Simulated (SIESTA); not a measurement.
The system is Cu3O2.

```
Cu O
1.0
    -2.02298    2.02298    3.67362
     2.02298   -2.02298    3.67362
     2.02298    2.02298   -3.67362
Cu O
3 2
Direct
  0.00000 0.00000 0.00000
  0.75000 0.25000 0.50000
  0.25000 0.75000 0.50000
  0.50000 0.00000 0.50000
  0.00000 0.50000 0.50000
```

The cell comes from a database or a generator and needn't be the stable form of this composition.

```yaml
Program: SIESTA 5.4.2
Task: single point
Functional: PBE
Potentials_or_basis: PseudoDojo 0.4 standard (PBE files)
Basis: DZP (energy shift 0.003 Ry; two zetas on semicore shells)
Grid_cutoff: 800 Ry
Energy_shift: 0.003 Ry
k_mesh: 9 × 9 × 9
Occupations: fermi-dirac, width 0.05 eV
Spin: no spin polarisation
```

On this cell: pressure 2.0 GPa; largest force under 0.003 eV/Å; band gap on the k mesh none (metal or under the smearing width).

The same run follows on a disturbed copy (atoms moved at random, drawn with an rms of 0.05 Å):

```
Cu O
1.0
    -2.02298    2.02298    3.67362
     2.02298   -2.02298    3.67362
     2.02298    2.02298   -3.67362
Cu O
3 2
Direct
  0.00865 0.01412 0.02382
  0.73048 0.24780 0.48821
  0.26341 0.75718 0.50910
  0.50493 0.99627 0.50101
  0.00846 0.50308 0.50020
```

Problem. What changes?

Solution. The energy (extrapolated to zero smearing) moves by +17.4 meV/atom; pressure 2.8 GPa; largest force 1.386 eV/Å; band gap on the k mesh none (metal or under the smearing width).

Forces on the atoms (eV/Å):
```
Cu  -0.607 -0.245  0.017
Cu   0.031  0.185  1.373
Cu   0.045 -0.057 -0.712
O   -0.004  0.129  0.019
O    0.534 -0.014 -0.698
```

Stress tensor (GPa, compression positive):
```
 0.75 -0.09  0.12
-0.09  2.31  0.21
 0.12  0.21  5.27
```

Caveats: short orbitals over semicore shells can move pressures by several GPa; the basis of atomic orbitals isn't converged, which shifts pressures, moduli and gaps; an odd number of electrons without spin polarisation forces a metal; a magnetic or distorted state may lie lower; the run has no spin polarisation; semilocal functionals often make such compounds metallic where correlation or magnetic order opens a gap, which also shifts bond lengths.

Cost: two timed runs behind this (PBE single point; inputs of 5 atoms) took 83 s of wall time each, on one thread of Arm Neoverse V2. Launch command: `siesta < Cu3O2.fdf > Cu3O2.out 2>&1`. The hosts were shared, so the times are rough.
